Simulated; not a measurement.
# C4H3F3: single points with varied inputs

Aim: run C4H3F3 under a spread of inputs, and see what each costs and gives.

Computed with an electronic-structure code, Gaussian basis. Level: the settings change from run to run.

**1. The relaxed structure**

The structure was relaxed beforehand with PBE0-D4 in a triple-zeta def2 set.

10 atoms, charge 0, spin multiplicity 1.

Atoms are counted from 1 here; the program's logs count them from 0.

Bond lengths: F1–C2 1.378 Å, C2–C3 1.451 Å, C2–H8 1.094 Å, C2–H9 1.094 Å, C3–C4 1.200 Å, C4–C5 1.456 Å, C5–F6 1.355 Å, C5–F7 1.355 Å, C5–H10 1.095 Å. Angles: F1–C2–C3 111.3°, F1–C2–H8 108.3°, F1–C2–H9 108.3°, C3–C2–H8 110.1°, C3–C2–H9 110.0°, H8–C2–H9 108.8°, C2–C3–C4 178.5°, C3–C4–C5 177.3°, C4–C5–F6 110.8°, C4–C5–F7 110.8°, C4–C5–H10 111.5°, F6–C5–F7 107.4°, F6–C5–H10 108.1°, F7–C5–H10 108.1°.

As a file:

```
F    -2.8516   -0.1619    0.1670
C    -1.8417    0.6431    0.6470
C    -0.5420    0.1861    0.1917
C     0.5458   -0.1681   -0.1690
C     1.8369   -0.6482   -0.6413
F     2.4749    0.3121   -1.3541
F     2.6376   -0.9782    0.4013
H    -1.8822    0.6298    1.7406
H    -2.0227    1.6651    0.3000
H     1.7281   -1.5309   -1.2800
```

**2. wB97/def2-mTZVP**

Set apart from the defaults: high accuracy, the search for lower states set to light.

The input, in.yaml:

```yaml
crystal:
  periodic: [false, false, false]
  atoms:
    - {symbol: F, position_ang: [-2.851618, -0.161909, 0.167033]}
    - {symbol: C, position_ang: [-1.841721, 0.643072, 0.647031]}
    - {symbol: C, position_ang: [-0.541988, 0.186122, 0.191709]}
    - {symbol: C, position_ang: [0.545756, -0.168113, -0.169047]}
    - {symbol: C, position_ang: [1.836926, -0.648168, -0.641347]}
    - {symbol: F, position_ang: [2.474943, 0.312071, -1.354116]}
    - {symbol: F, position_ang: [2.637635, -0.978208, 0.401287]}
    - {symbol: H, position_ang: [-1.882189, 0.629822, 1.740564]}
    - {symbol: H, position_ang: [-2.022689, 1.665060, 0.300008]}
    - {symbol: H, position_ang: [1.728146, -1.530851, -1.280021]}
basis:
  gaussian: {orbitals: def2-mTZVP}
hamiltonian: {xc: {name: wB97}}
accuracy: high
scf: {lower_state_search: light}
```

Run with:

```bash
> dft run in.yaml --threads 4 --pin off --events-out ev --progress --plain --max-ram 10444MiB
```

The log of the run:

```text
Functional definition: wB97
  name "wB97"
  cite "Chai & Head-Gordon, J. Chem. Phys. 128, 084106 (2008) doi:10.1063/1.2834918"
  cite "Becke, J. Chem. Phys. 107, 8554 (1997) doi:10.1063/1.475007"
  parameter omega = 0.4/bohr
  parameter cx1 = 1.13116
  parameter cx2 = -2.74915
  parameter cx3 = 12.0900
  parameter cx4 = -5.71642
  parameter css1 = -2.55352
  parameter css2 = 11.8926
  parameter css3 = -26.9452
  parameter css4 = 17.0927
  parameter cos1 = 3.99051
  parameter cos2 = -17.0066
  parameter cos3 = 1.07292
  parameter cos4 = 8.88211
  # The coefficients of nought are those of the uniform gas.
  exchange = spin_sum(e_x_unif_sr(omega)*poly(b97_u_x, 1, cx1, cx2, cx3, cx4)) + exact_x_lr(omega)
  correlation = spin_sum(e_c_pw_same_spin*poly(b97_u_same, 1, css1, css2, css3, css4))
      + integral(e_c_pw_opposite_spin*poly(b97_u_opposite, 1, cos1, cos2, cos3, cos4))
2875 factors; integrals over basis functions are off by at most 5.9e-8 eV
663 factors; integrals over basis functions are off by at most 8.0e-9 eV
mean field evaluation 1: about -12344.1721 eV, gradient 4.5e1 eV
mean field evaluation 2: about -12345.5948 eV, gradient 4.1e1 eV
mean field evaluation 4: about -12347.7268 eV, gradient 2.0e0 eV
mean field evaluation 8: about -12347.7341 eV, gradient 2.3e-1 eV
mean field evaluation 16: about -12347.7342 eV, gradient 3.0e-4 eV
mean field -12347.73423810 eV, -453.7708636553 hartree, gradient 4.9e-8 eV, S^2 0.000000; 0 other end points of the search recorded, 0 dependent functions left out
reference -12347.73423713 eV, -453.7708636197 hartree; 27, 27 occupied and 115, 115 virtual orbitals, 2875 factors
Total energy: -12347.73423713 eV, -453.7708636197 hartree
```

Run time: 12 s. Hardware: 4 threads of Arm Neoverse V2, shared host; peak memory 0.78 GiB.

**3. HSE06/def2-TZVP**

This run has D4 dispersion.

Edit in.yaml of step 2 so:

```diff
@@ -14,5 +14,4 @@
 basis:
-  gaussian: {orbitals: def2-mTZVP}
-hamiltonian: {xc: {name: wB97}}
-accuracy: high
-scf: {lower_state_search: light}
+  gaussian: {orbitals: def2-TZVP}
+hamiltonian: {xc: {name: HSE06}, dispersion: d4}
+output: {forces: true}
```

Same command.

The log of the run, shortened:

```text
Functional definition: HSE06
  name "HSE06"
  cite "Heyd, Scuseria & Ernzerhof, J. Chem. Phys. 118, 8207 (2003) doi:10.1063/1.1564060"
  cite "Krukau, Vydrov, Izmaylov & Scuseria, J. Chem. Phys. 125, 224106 (2006) doi:10.1063/1.2404663"
  cite "Heyd & Scuseria, J. Chem. Phys. 120, 7274 (2004) doi:10.1063/1.1668634"
  cite "Ernzerhof & Perdew, J. Chem. Phys. 109, 3313 (1998) doi:10.1063/1.476928"
  cite "Perdew, Burke & Ernzerhof, Phys. Rev. Lett. 77, 3865 (1996) doi:10.1103/PhysRevLett.77.3865"
  parent pbe
[...]
  # The whole range is PBE's own exchange, as in plane waves. The composition of these papers is wPBEh.
[...]
1320 factors; their error is unknown
97 factors; integrals over basis functions are off by at most 2.4e-7 eV
[...]
Atom 0 at    -2.851618    -0.161909     0.167033 Å, force     0.003284     0.001067     0.000318 eV/Å
Atom 1 at    -1.841721     0.643072     0.647031 Å, force    -0.000576    -0.008501    -0.006051 eV/Å
Atom 2 at    -0.541988     0.186122     0.191709 Å, force    -0.043317     0.012606     0.013300 eV/Å
Atom 3 at     0.545756    -0.168113    -0.169047 Å, force     0.039477    -0.012643    -0.013186 eV/Å
Atom 4 at     1.836926    -0.648168    -0.641347 Å, force     0.003652     0.005451     0.003811 eV/Å
Atom 5 at     2.474943     0.312071    -1.354116 Å, force    -0.000671    -0.000734    -0.000155 eV/Å
Atom 6 at     2.637635    -0.978208     0.401287 Å, force    -0.000630    -0.000245    -0.000581 eV/Å
Atom 7 at    -1.882189     0.629822     1.740564 Å, force     0.000221     0.000873     0.006751 eV/Å
Atom 8 at    -2.022689     1.665060     0.300008 Å, force    -0.000680     0.006893    -0.000992 eV/Å
Atom 9 at     1.728146    -1.530851    -1.280021 Å, force    -0.000760    -0.004767    -0.003215 eV/Å
Dipole moment:    -0.206766     0.097477     0.085870 e Å
```

Run time: 3.8 s. Hardware: 4 threads of Arm Neoverse V2, shared host; peak memory 0.63 GiB.

Largest force 0.047 eV/Å, dipole 1.17 D.

**4. SPW92/aug-pcseg-2**

Set apart from the defaults: a grid of angular degree 23.

Edit in.yaml of step 3 so:

```diff
@@ -14,4 +14,4 @@
 basis:
-  gaussian: {orbitals: def2-TZVP}
-hamiltonian: {xc: {name: HSE06}, dispersion: d4}
+  gaussian: {orbitals: aug-pcseg-2, final_grid: {core_spheres: 8, valence_spheres: 7, degree: 23}}
+hamiltonian: {xc: {name: SPW92}}
 output: {forces: true}
```

Launched as before.

The log of the run, shortened:

```text
Functional definition: SPW92
  name "SPW92"
  cite "Dirac, Proc. Camb. Phil. Soc. 26, 376 (1930) doi:10.1017/S0305004100016108"
  cite "Slater, Phys. Rev. 81, 385 (1951) doi:10.1103/PhysRev.81.385"
  cite "Perdew & Wang, Phys. Rev. B 45, 13244 (1992) doi:10.1103/PhysRevB.45.13244"
[...]
1580 factors; their error is unknown
[...]
mean field -12260.01490334 eV, -450.5472375613 hartree, gradient 1.6e-5 eV, S^2 0.000000; 0 other end points of the search recorded, 0 dependent functions left out
[...]
reference -12260.01496871 eV, -450.5472399636 hartree; 27, 27 occupied and 364, 364 virtual orbitals, 1580 factors
Total energy: -12260.01496871 eV, -450.5472399636 hartree
Atom 0 at    -2.851618    -0.161909     0.167033 Å, force    -0.019076    -0.017538    -0.011947 eV/Å
Atom 1 at    -1.841721     0.643072     0.647031 Å, force     0.467355    -0.494592    -0.398864 eV/Å
Atom 2 at    -0.541988     0.186122     0.191709 Å, force    -0.990810     0.349224     0.347562 eV/Å
Atom 3 at     0.545756    -0.168113    -0.169047 Å, force     0.965670    -0.322256    -0.326278 eV/Å
Atom 4 at     1.836926    -0.648168    -0.641347 Å, force    -0.392076     0.405044     0.335266 eV/Å
Atom 5 at     2.474943     0.312071    -1.354116 Å, force     0.035344     0.050017    -0.027073 eV/Å
Atom 6 at     2.637635    -0.978208     0.401287 Å, force     0.042819    -0.005464     0.050957 eV/Å
Atom 7 at    -1.882189     0.629822     1.740564 Å, force    -0.014720     0.018687     0.365274 eV/Å
Atom 8 at    -2.022689     1.665060     0.300008 Å, force    -0.058443     0.350428    -0.093468 eV/Å
Atom 9 at     1.728146    -1.530851    -1.280021 Å, force    -0.036062    -0.333550    -0.241428 eV/Å
Dipole moment:    -0.213604     0.103368     0.090839 e Å
```

Run time: 2.9 s. Hardware: 4 threads of Arm Neoverse V2, shared host; peak memory 0.55 GiB.

Largest force 1.107 eV/Å, dipole 1.22 D.

**5. CCSD(T)/def2-mTZVP**

Set apart from the defaults: atoms shaken by 0.08 Å, 2 DIIS vectors, the search for lower states set to off.

The input, in.yaml:

```yaml
crystal:
  periodic: [false, false, false]
  atoms:
    - {symbol: F, position_ang: [-2.793466, -0.145273, 0.108519]}
    - {symbol: C, position_ang: [-1.733178, 0.753633, 0.823848]}
    - {symbol: C, position_ang: [-0.735373, 0.147684, 0.133669]}
    - {symbol: C, position_ang: [0.598275, -0.115430, -0.256620]}
    - {symbol: C, position_ang: [1.939654, -0.607034, -0.830902]}
    - {symbol: F, position_ang: [2.625735, 0.297275, -1.385007]}
    - {symbol: F, position_ang: [2.658851, -0.997583, 0.282064]}
    - {symbol: H, position_ang: [-1.924320, 0.659961, 1.621605]}
    - {symbol: H, position_ang: [-2.106318, 1.620882, 0.267169]}
    - {symbol: H, position_ang: [1.654120, -1.494556, -1.232733]}
basis:
  gaussian: {orbitals: def2-mTZVP}
hamiltonian: {xc: {name: HF}}
correlation: {method: ccsd_t, diis_vectors: 2}
scf: {lower_state_search: off}
```

Launched as before.

The log of the run, shortened:

```text
Functional definition: HF
  name "HF"
  cite "Fock, Z. Phys. 61, 126 (1930) doi:10.1007/BF01340294"
  parent pbe
[...]
1250 factors; integrals over basis functions are off by at most 8.4e-4 eV
[...]
mean field -12282.85470464 eV, -451.3865847777 hartree, gradient 1.8e-6 eV, S^2 0.000000; 0 other end points of the search recorded, 0 dependent functions left out
7 core orbitals not correlated: weight in the atoms' cores, before any rotation towards them, 1.000 or more for the frozen orbitals, at most 0.000 for the correlated occupied ones
reference -12282.85470464 eV, -451.3865847777 hartree; 20, 20 occupied and 115, 115 virtual orbitals, 1250 factors
second order -30.96867359 eV of doubles, -0.00000000 eV of singles
cycle   1  -29.84195488 eV  change     1.1e0 eV  update   1.8e-1
[...]
cycle  14  -31.19440935 eV  change    2.7e-5 eV  update   1.7e-5
perturbative correction -1.30300616 eV, -0.0478845930 hartree
Total energy: -12315.35212015 eV, -452.5808427701 hartree
Checks for a lower state left out: stability, starts, cluster_reference, orbital_swaps, neighbouring_geometries, increment
```

Run time: 33 s. Hardware: 4 threads of Arm Neoverse V2, shared host; peak memory 1.1 GiB.

T1 0.019.

**6. RPA/ANO-RCC-VTZP**

Options: unrestricted orbitals, relativity set to none.

The input, in.yaml:

```yaml
crystal:
  periodic: [false, false, false]
  atoms:
    - {symbol: F, position_ang: [-2.851618, -0.161909, 0.167033]}
    - {symbol: C, position_ang: [-1.841721, 0.643072, 0.647031]}
    - {symbol: C, position_ang: [-0.541988, 0.186122, 0.191709]}
    - {symbol: C, position_ang: [0.545756, -0.168113, -0.169047]}
    - {symbol: C, position_ang: [1.836926, -0.648168, -0.641347]}
    - {symbol: F, position_ang: [2.474943, 0.312071, -1.354116]}
    - {symbol: F, position_ang: [2.637635, -0.978208, 0.401287]}
    - {symbol: H, position_ang: [-1.882189, 0.629822, 1.740564]}
    - {symbol: H, position_ang: [-2.022689, 1.665060, 0.300008]}
    - {symbol: H, position_ang: [1.728146, -1.530851, -1.280021]}
basis:
  gaussian: {orbitals: ANO-RCC-VTZP}
magnetization: {spin_polarized: true, initial_magnetization: 0}
hamiltonian: {xc: {name: HF}, pseudopotentials: {relativity: none}}
correlation: {method: rpa}
```

Same command.

The log of the run, shortened:

```text
Functional definition: HF
  name "HF"
  cite "Fock, Z. Phys. 61, 126 (1930) doi:10.1007/BF01340294"
  parent pbe
[...]
1513 factors; integrals over basis functions are off by at most 1.1e-3 eV
[...]
mean field -12289.14063350 eV, -451.6175884024 hartree, gradient 6.0e-6 eV, S^2 0.000000; 2 other end points of the search recorded, 0 dependent functions left out
7 core orbitals not correlated: weight in the atoms' cores, before any rotation towards them, 1.000 or more for the frozen orbitals, at most 0.000 for the correlated occupied ones
reference -12289.14063350 eV, -451.6175884024 hartree; 20, 20 occupied and 225, 225 virtual orbitals, 1513 factors
WARN: the results are in doubt because the basis set is contracted for relativity, which is off
Total energy: -12331.99543162 eV, -453.1924731852 hartree
In doubt: the basis set is contracted for relativity, which is off
```

Run time: 14 s. Hardware: 4 threads of Arm Neoverse V2, shared host; peak memory 0.97 GiB.

⟨S²⟩ 0.000. The log holds a warning on this run.

[end of part 1 of 2]
